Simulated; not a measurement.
**GaHOF (doublet): PBE, r2SCAN, PBE0, B3LYP, wB97M-V, B2PLYP, RPA-PBE over vertical spin and charge gaps, cc-pVTZ**

How well do these functionals follow the top wave-function level for GaHOF (doublet) over vertical spin and charge gaps?

Method: cc-pVTZ, all electrons in the functionals, frozen cores in the correlation of double hybrids and RPA; program: unnamed code, Gaussian basis.

Plan: PBE, r2SCAN, PBE0, B3LYP, wB97M-V, B2PLYP, RPA-PBE, at charge 0, doublet; charge 0, quartet; charge 1, singlet; charge 1, triplet.

6 further runs of the same task are left out: 1 for a known fault of the program, 5 set aside as unsound or not needed. Runs told in other sessions of the task aren't counted.

## 1. The system

The geometry is a PBE0/def2-TZVP stationary point (not a proven minimum). No spin-orbit coupling is included. The filled d shell of Ga may be among the frozen orbitals whatever the setting's name suggests.

4 atoms, charge 0, spin multiplicity 2.

Atoms are counted from 1 here; the program's logs count them from 0.

Bond lengths: F1–Ga2 1.760 Å, Ga2–O3 1.795 Å, O3–H4 0.961 Å. Angles: F1–Ga2–O3 114.8°, Ga2–O3–H4 113.8°.

Geometry (Å):

```
F     0.0000   -0.6139    1.4725
Ga    0.0000    0.3208   -0.0184
O     0.0000   -0.6603   -1.5219
H     0.0000   -0.1354   -2.3269
```

No dispersion term is added; wB97M-V holds VV10 nonlocal correlation. B3LYP takes the VWN-RPA correlation.

The geometry shown and the zero of energy belong to the point charge 0, doublet. The yardstick, UCCSDT(Q), and other wave-function levels (R restricted, U unrestricted, valence and pair active spaces) come from earlier runs.

## 2. PBE, charge 0, doublet

File in.yaml:

```yaml
crystal:
  periodic: [false, false, false]
  atoms:
    - {symbol: F, position_ang: [0.000000, -0.613878, 1.472476]}
    - {symbol: Ga, position_ang: [0.000000, 0.320760, -0.018355]}
    - {symbol: O, position_ang: [0.000000, -0.660347, -1.521903]}
    - {symbol: H, position_ang: [0.000000, -0.135382, -2.326935]}
basis:
  gaussian: {orbitals: cc-pVTZ}
magnetization: {spin_polarized: true, initial_magnetization: 1}
hamiltonian: {xc: {name: PBE}}
output: {orbitals: {seedname: orbitals}}
```

Command:

```console
$ dft run in.yaml --threads 2 --pin off --events-out ev --progress --plain --max-ram 24576MiB --backend cuda --devices 0, --max-vram 18GiB
```

Standard output, cut to the lines that bear on the results:

```text
Functional definition: PBE
  name "PBE"
  cite "Perdew, Burke & Ernzerhof, Phys. Rev. Lett. 77, 3865 (1996) doi:10.1103/PhysRevLett.77.3865"
  parent pbe
[...]
736 factors; their error is unknown
[...]
mean field -57149.48872638 eV, -2100.2049733798 hartree, gradient 2.3e-5 eV, S^2 0.751880; 0 other end points of the search recorded, 0 dependent functions left out
reference -57149.48876418 eV, -2100.2049747688 hartree; 25, 24 occupied and 92, 93 virtual orbitals, 736 factors
Total energy: -57149.48876418 eV, -2100.2049747688 hartree
```

It took 10 s on 1 × H100 (card shared with other runs) with 2 threads of AMD EPYC 7R13, shared host; peak host memory 0.76 GiB.

From the report: ⟨S²⟩ of the determinant 0.752 (pure doublet: 0.75).

## 3. PBE, charge 0, quartet

Changes to in.yaml since step 2:

```diff
@@ -9,3 +9,3 @@
   gaussian: {orbitals: cc-pVTZ}
-magnetization: {spin_polarized: true, initial_magnetization: 1}
+magnetization: {spin_polarized: true, initial_magnetization: 3}
 hamiltonian: {xc: {name: PBE}}
```

Same command.

Standard output, cut to the lines that bear on the results:

```text
Functional definition: PBE
  name "PBE"
  cite "Perdew, Burke & Ernzerhof, Phys. Rev. Lett. 77, 3865 (1996) doi:10.1103/PhysRevLett.77.3865"
  parent pbe
[...]
736 factors; their error is unknown
[...]
mean field -57143.25984392 eV, -2099.9760661713 hartree, gradient 8.7e-6 eV, S^2 3.753258; 12 other end points of the search recorded, 0 dependent functions left out
reference -57143.25988515 eV, -2099.9760676864 hartree; 26, 23 occupied and 91, 94 virtual orbitals, 736 factors
Total energy: -57143.25988515 eV, -2099.9760676864 hartree
```

Run time: 25 s. Hardware: 1 × H100 (card shared with other runs) with 2 threads of AMD EPYC 7R13, shared host; peak host memory 0.78 GiB.

From the report: ⟨S²⟩ of the determinant 3.753 (pure quartet: 3.75).

From charge 0, doublet: +6.229 eV.

## 4. PBE, charge 1, singlet

Changes to in.yaml since step 3:

```diff
@@ -9,3 +9,4 @@
   gaussian: {orbitals: cc-pVTZ}
-magnetization: {spin_polarized: true, initial_magnetization: 3}
+total_charge: 1
+magnetization: {spin_polarized: true, initial_magnetization: 0}
 hamiltonian: {xc: {name: PBE}}
```

Command:

```console
$ dft run in.yaml --threads 1 --pin off --events-out ev --progress --plain --max-ram 4096MiB --backend cpu
```

Standard output, cut to the lines that bear on the results:

```text
Functional definition: PBE
  name "PBE"
  cite "Perdew, Burke & Ernzerhof, Phys. Rev. Lett. 77, 3865 (1996) doi:10.1103/PhysRevLett.77.3865"
  parent pbe
[...]
736 factors; their error is unknown
[...]
mean field -57140.20424292 eV, -2099.8637749056 hartree, gradient 2.9e-5 eV, S^2 0.000000; 0 other end points of the search recorded, 0 dependent functions left out
reference -57140.20428189 eV, -2099.8637763378 hartree; 24, 24 occupied and 93, 93 virtual orbitals, 736 factors
Total energy: -57140.20428189 eV, -2099.8637763378 hartree
```

Wall time 2.6 s (1 thread of AMD EPYC 7R13, shared host).

From the report: ⟨S²⟩ of the determinant 0.000 (pure singlet: 0.00).

From charge 0, doublet: +9.284 eV.

## 5. PBE, charge 1, triplet

Changes to in.yaml since step 4:

```diff
@@ -10,3 +10,3 @@
 total_charge: 1
-magnetization: {spin_polarized: true, initial_magnetization: 0}
+magnetization: {spin_polarized: true, initial_magnetization: 2}
 hamiltonian: {xc: {name: PBE}}
```

Command:

```console
$ dft run in.yaml --threads 2 --pin off --events-out ev --progress --plain --max-ram 24576MiB --backend cuda --devices 0, --max-vram 18GiB
```

Standard output, cut to the lines that bear on the results:

```text
Functional definition: PBE
  name "PBE"
  cite "Perdew, Burke & Ernzerhof, Phys. Rev. Lett. 77, 3865 (1996) doi:10.1103/PhysRevLett.77.3865"
  parent pbe
[...]
736 factors; their error is unknown
[...]
mean field -57137.77201943 eV, -2099.7743923412 hartree, gradient 8.6e-6 eV, S^2 2.004586; 9 other end points of the search recorded, 0 dependent functions left out
reference -57137.77205728 eV, -2099.7743937319 hartree; 25, 23 occupied and 92, 94 virtual orbitals, 736 factors
Total energy: -57137.77205728 eV, -2099.7743937319 hartree
```

It took 8.5 s on 1 × H100 (card shared with other runs) with 2 threads of AMD EPYC 7R13, shared host; peak host memory 0.77 GiB.

From the report: ⟨S²⟩ of the determinant 2.005 (pure triplet: 2.00).

From charge 0, doublet: +11.717 eV.

## 6. r2SCAN, charge 0, doublet

Changes to in.yaml since step 5:

```diff
@@ -9,5 +9,3 @@
   gaussian: {orbitals: cc-pVTZ}
-total_charge: 1
-magnetization: {spin_polarized: true, initial_magnetization: 2}
-hamiltonian: {xc: {name: PBE}}
-output: {orbitals: {seedname: orbitals}}
+magnetization: {spin_polarized: true, initial_magnetization: 1}
+hamiltonian: {xc: {name: r2SCAN}}
```

The command is unchanged.

Standard output, cut to the lines that bear on the results:

```text
Functional definition: r2SCAN
  name "r2SCAN"
  cite "Furness, Kaplan, Ning, Perdew & Sun, J. Phys. Chem. Lett. 11, 8208 (2020) doi:10.1021/acs.jpclett.0c02405"
  cite "Furness, Kaplan, Ning, Perdew & Sun, J. Phys. Chem. Lett. 11, 9248 (2020) doi:10.1021/acs.jpclett.0c03077"
  parent r2scan
[...]
736 factors; their error is unknown
[...]
mean field -57159.77392901 eV, -2100.5829476048 hartree, gradient 4.9e-5 eV, S^2 0.754190; 0 other end points of the search recorded, 0 dependent functions left out
reference -57159.77394503 eV, -2100.5829481937 hartree; 25, 24 occupied and 92, 93 virtual orbitals, 736 factors
Total energy: -57159.77394503 eV, -2100.5829481937 hartree
```

It took 8.5 s on 1 × H100 (card shared with other runs) with 2 threads of AMD EPYC 7R13, shared host; peak host memory 0.79 GiB.

From the report: ⟨S²⟩ of the determinant 0.754 (pure doublet: 0.75).

## 7. r2SCAN, charge 0, quartet

Changes to in.yaml since step 6:

```diff
@@ -9,3 +9,4 @@
   gaussian: {orbitals: cc-pVTZ}
-magnetization: {spin_polarized: true, initial_magnetization: 1}
+magnetization: {spin_polarized: true, initial_magnetization: 3}
 hamiltonian: {xc: {name: r2SCAN}}
+output: {forces: true}
```

Same command.

Standard output:

```text
Functional definition: r2SCAN
  name "r2SCAN"
  cite "Furness, Kaplan, Ning, Perdew & Sun, J. Phys. Chem. Lett. 11, 8208 (2020) doi:10.1021/acs.jpclett.0c02405"
  cite "Furness, Kaplan, Ning, Perdew & Sun, J. Phys. Chem. Lett. 11, 9248 (2020) doi:10.1021/acs.jpclett.0c03077"
  parent r2scan
  parameter k0 = 0.174
  parameter k1 = 0.065
  parameter a1 = 4.9479
  exchange = r2scan_x(k0 = k0, k1 = k1, a1 = a1)
  correlation = r2scan_c
736 factors; their error is unknown
mean field evaluation 1: about -57147.8804 eV, gradient 4.0e1 eV
mean field evaluation 2: about -57103.9411 eV, gradient 1.0e2 eV
mean field evaluation 4: about -57148.9939 eV, gradient 3.5e1 eV
mean field evaluation 8: about -57153.5275 eV, gradient 5.4e0 eV
mean field evaluation 16: about -57153.6377 eV, gradient 9.7e-2 eV
mean field evaluation 32: about -57152.6651 eV, gradient 5.1e0 eV
mean field evaluation 64: about -57151.5435 eV, gradient 8.5e0 eV
mean field evaluation 96: about -57152.9076 eV, gradient 9.2e0 eV
mean field -57153.63775113 eV, -2100.3574472270 hartree, gradient 2.1e-5 eV, S^2 3.756841; 10 other end points of the search recorded, 0 dependent functions left out
the calculation of the forces begins
reference -57153.63776847 eV, -2100.3574478643 hartree; 26, 23 occupied and 91, 94 virtual orbitals, 736 factors
Total energy: -57153.63776847 eV, -2100.3574478643 hartree
Atom 0 at     0.000000    -0.613878     1.472476 Å, force    -0.000000    -0.915828     0.911795 eV/Å
Atom 1 at     0.000000     0.320760    -0.018355 Å, force    -0.000000     3.335123     2.290296 eV/Å
Atom 2 at     0.000000    -0.660347    -1.521903 Å, force    -0.000000    -2.841609    -2.521687 eV/Å
Atom 3 at     0.000000    -0.135382    -2.326935 Å, force     0.000000     0.422313    -0.680403 eV/Å
Dipole moment:    -0.000000    -0.017282    -0.905574 e Å
```

Run time: 14 s. Hardware: 1 × H100 (card shared with other runs) with 2 threads of AMD EPYC 7R13, shared host; peak host memory 0.8 GiB.

From the report: ⟨S²⟩ of the determinant 3.757 (pure quartet: 3.75).

From charge 0, doublet: +6.136 eV.

## 8. r2SCAN, charge 1, singlet

Changes to in.yaml since step 7:

```diff
@@ -9,3 +9,4 @@
   gaussian: {orbitals: cc-pVTZ}
-magnetization: {spin_polarized: true, initial_magnetization: 3}
+total_charge: 1
+magnetization: {spin_polarized: true, initial_magnetization: 0}
 hamiltonian: {xc: {name: r2SCAN}}
```

Command:

```console
$ dft run in.yaml --threads 1 --pin off --events-out ev --progress --plain --max-ram 4096MiB --backend cpu
```

Standard output, cut to the lines that bear on the results:

```text
Functional definition: r2SCAN
  name "r2SCAN"
  cite "Furness, Kaplan, Ning, Perdew & Sun, J. Phys. Chem. Lett. 11, 8208 (2020) doi:10.1021/acs.jpclett.0c02405"
  cite "Furness, Kaplan, Ning, Perdew & Sun, J. Phys. Chem. Lett. 11, 9248 (2020) doi:10.1021/acs.jpclett.0c03077"
  parent r2scan
[...]
736 factors; their error is unknown
[...]
Total energy: -57150.22899649 eV, -2100.2321778044 hartree
Atom 0 at     0.000000    -0.613878     1.472476 Å, force     0.000000     1.717042    -1.111975 eV/Å
Atom 1 at     0.000000     0.320760    -0.018355 Å, force     0.000000    -3.403615     0.437541 eV/Å
Atom 2 at     0.000000    -0.660347    -1.521903 Å, force    -0.000000     1.614467     1.458628 eV/Å
Atom 3 at     0.000000    -0.135382    -2.326935 Å, force     0.000000     0.072106    -0.784194 eV/Å
Dipole moment:    -0.000000     0.913439    -0.564596 e Å
```

Wall time 6.5 s (1 thread of AMD EPYC 7R13, shared host).

From the report: ⟨S²⟩ of the determinant 0.000 (pure singlet: 0.00).

From charge 0, doublet: +9.545 eV.

## 9. r2SCAN, charge 1, triplet

Changes to in.yaml since step 8:

```diff
@@ -10,3 +10,3 @@
 total_charge: 1
-magnetization: {spin_polarized: true, initial_magnetization: 0}
+magnetization: {spin_polarized: true, initial_magnetization: 2}
 hamiltonian: {xc: {name: r2SCAN}}
```

Command:

```console
$ dft run in.yaml --threads 2 --pin off --events-out ev --progress --plain --max-ram 24576MiB --backend cuda --devices 0, --max-vram 18GiB
```

Standard output:

```text
Functional definition: r2SCAN
  name "r2SCAN"
  cite "Furness, Kaplan, Ning, Perdew & Sun, J. Phys. Chem. Lett. 11, 8208 (2020) doi:10.1021/acs.jpclett.0c02405"
  cite "Furness, Kaplan, Ning, Perdew & Sun, J. Phys. Chem. Lett. 11, 9248 (2020) doi:10.1021/acs.jpclett.0c03077"
  parent r2scan
  parameter k0 = 0.174
  parameter k1 = 0.065
  parameter a1 = 4.9479
  exchange = r2scan_x(k0 = k0, k1 = k1, a1 = a1)
  correlation = r2scan_c
736 factors; their error is unknown
mean field evaluation 1: about -57131.6669 eV, gradient 7.4e1 eV
mean field evaluation 2: about -56882.6705 eV, gradient 1.7e2 eV
mean field evaluation 4: about -57146.6598 eV, gradient 1.7e1 eV
mean field evaluation 8: about -57148.0103 eV, gradient 1.0e0 eV
mean field evaluation 16: about -57147.9916 eV, gradient 5.7e-3 eV
mean field evaluation 32: about -57146.1290 eV, gradient 8.8e0 eV
mean field evaluation 64: about -57147.3259 eV, gradient 1.7e0 eV
mean field -57147.99158292 eV, -2100.1499543723 hartree, gradient 6.3e-6 eV, S^2 2.008693; 7 other end points of the search recorded, 0 dependent functions left out
the calculation of the forces begins
reference -57147.99159821 eV, -2100.1499549341 hartree; 25, 23 occupied and 92, 94 virtual orbitals, 736 factors
Total energy: -57147.99159821 eV, -2100.1499549341 hartree
Atom 0 at     0.000000    -0.613878     1.472476 Å, force    -0.000000    -0.134915    -0.291053 eV/Å
Atom 1 at     0.000000     0.320760    -0.018355 Å, force     0.000000     1.996837     3.007081 eV/Å
Atom 2 at     0.000000    -0.660347    -1.521903 Å, force    -0.000000    -2.275243    -1.437606 eV/Å
Atom 3 at     0.000000    -0.135382    -2.326935 Å, force     0.000000     0.413321    -1.278422 eV/Å
Dipole moment:    -0.000000     0.316184    -1.019621 e Å
```

Run time: 7.5 s. Hardware: 1 × H100 (card shared with other runs) with 2 threads of AMD EPYC 7R13, shared host; peak host memory 0.8 GiB.

From the report: ⟨S²⟩ of the determinant 2.009 (pure triplet: 2.00).

From charge 0, doublet: +11.782 eV.

## 10. PBE0, charge 0, doublet

Changes to in.yaml since step 9:

```diff
@@ -9,5 +9,4 @@
   gaussian: {orbitals: cc-pVTZ}
-total_charge: 1
-magnetization: {spin_polarized: true, initial_magnetization: 2}
-hamiltonian: {xc: {name: r2SCAN}}
-output: {forces: true}
+magnetization: {spin_polarized: true, initial_magnetization: 1}
+hamiltonian: {xc: {name: PBE0}}
+output: {orbitals: {seedname: orbitals}}
```

The command is unchanged.

Standard output, cut to the lines that bear on the results:

```text
Functional definition: PBE0
  name "PBE0"
  cite "Adamo & Barone, J. Chem. Phys. 110, 6158 (1999) doi:10.1063/1.478522"
  cite "Perdew, Burke & Ernzerhof, Phys. Rev. Lett. 77, 3865 (1996) doi:10.1103/PhysRevLett.77.3865"
  parent pbe
[...]
773 factors; their error is unknown
[...]
mean field -57150.39133269 eV, -2100.2381435498 hartree, gradient 6.2e-5 eV, S^2 0.753407; 0 other end points of the search recorded, 0 dependent functions left out
reference -57150.39136132 eV, -2100.2381446018 hartree; 25, 24 occupied and 92, 93 virtual orbitals, 773 factors
Total energy: -57150.39136132 eV, -2100.2381446018 hartree
```

It took 11 s on 1 × H100 (card shared with other runs) with 2 threads of AMD EPYC 7R13, shared host; peak host memory 0.78 GiB.

From the report: ⟨S²⟩ of the determinant 0.753 (pure doublet: 0.75).

## 11. PBE0, charge 0, quartet

Changes to in.yaml since step 10:

```diff
@@ -9,4 +9,4 @@
   gaussian: {orbitals: cc-pVTZ}
-magnetization: {spin_polarized: true, initial_magnetization: 1}
+magnetization: {spin_polarized: true, initial_magnetization: 3}
 hamiltonian: {xc: {name: PBE0}}
-output: {orbitals: {seedname: orbitals}}
+output: {forces: true, orbitals: {seedname: orbitals}}
```

The command is unchanged.

Standard output, cut to the lines that bear on the results:

```text
Functional definition: PBE0
  name "PBE0"
  cite "Adamo & Barone, J. Chem. Phys. 110, 6158 (1999) doi:10.1063/1.478522"
  cite "Perdew, Burke & Ernzerhof, Phys. Rev. Lett. 77, 3865 (1996) doi:10.1103/PhysRevLett.77.3865"
  parent pbe
[...]
773 factors; their error is unknown
[...]
mean field -57144.09609124 eV, -2100.0067976936 hartree, gradient 5.4e-6 eV, S^2 3.754968; 4 other end points of the search recorded, 0 dependent functions left out
[...]
Total energy: -57144.09612245 eV, -2100.0067988406 hartree
Atom 0 at     0.000000    -0.613878     1.472476 Å, force     0.000000    -0.506436     0.292889 eV/Å
Atom 1 at     0.000000     0.320760    -0.018355 Å, force     0.000000     3.335902     3.578822 eV/Å
Atom 2 at     0.000000    -0.660347    -1.521903 Å, force    -0.000000    -3.301165    -3.099614 eV/Å
Atom 3 at     0.000000    -0.135382    -2.326935 Å, force    -0.000000     0.471699    -0.772097 eV/Å
Dipole moment:    -0.000000    -0.015604    -1.121376 e Å
```

Wall time 10 s (1 × H100 (card shared with other runs) with 2 threads of AMD EPYC 7R13, shared host); peak host memory 0.78 GiB.

From the report: ⟨S²⟩ of the determinant 3.755 (pure quartet: 3.75).

From charge 0, doublet: +6.295 eV.

The fields below are evaluated on a grid from the run's orbitals.

Frontier orbitals at PBE0/cc-pVTZ (alpha spin), with the share of their density that lies nearest to each atom:

```csv
orbital,energy (eV),lies on
HOMO,-3.42,Ga2 76 %; O3 10 %; F1 10 %
LUMO,-0.86,H4 61 %; O3 20 %; Ga2 15 %
```

ELF in a plane through or near 4 of the atoms.

Ten even steps from ' ' (0.00) to '@' (0.99):
```
                                                        
                                                        
                                                        
                  ..::::..                              
                ..--++++==..        ......              
              ..--++####**::      ..::----....          
              ::==##@@@@%%++..    --**####++--          
            ..--++##@@%%%%**::  ..==##%%%%##++..        
            ::++##%%==..####::  ..++%%++==%%**::        
          ..--%%@@@@++::%%++......--%%::..%%##::        
          ..==@@@@@@%%%%%%..==**++..**%%%%##**::        
            --%%@@%%**++--..**--##::--**##**==..        
              ==++==::....::**++##::..::----::          
                ....  ......--++--..........            
                      ..::--::........                  
                      ..::==--------..                  
                        ..--====--::..                  
                          ..::::::..                    
                                                        
                                                        
```
The map spans 9.4 Å across and 6.4 Å up, centred on the molecule. Atoms in the plane (x, y in Å): F1 (2.1, 0.3), Ga2 (0.6, -0.6), O3 (-0.9, 0.4), H4 (-1.7, -0.1).

On the surface of density 0.002 e/bohr³ the electrostatic potential runs from -1.60 V near F1 to 4.40 V near H4.

The spin density lies nearest to Ga2 51 %; O3 36 %; F1 8 %.

(Continued in part 2 of 3.)
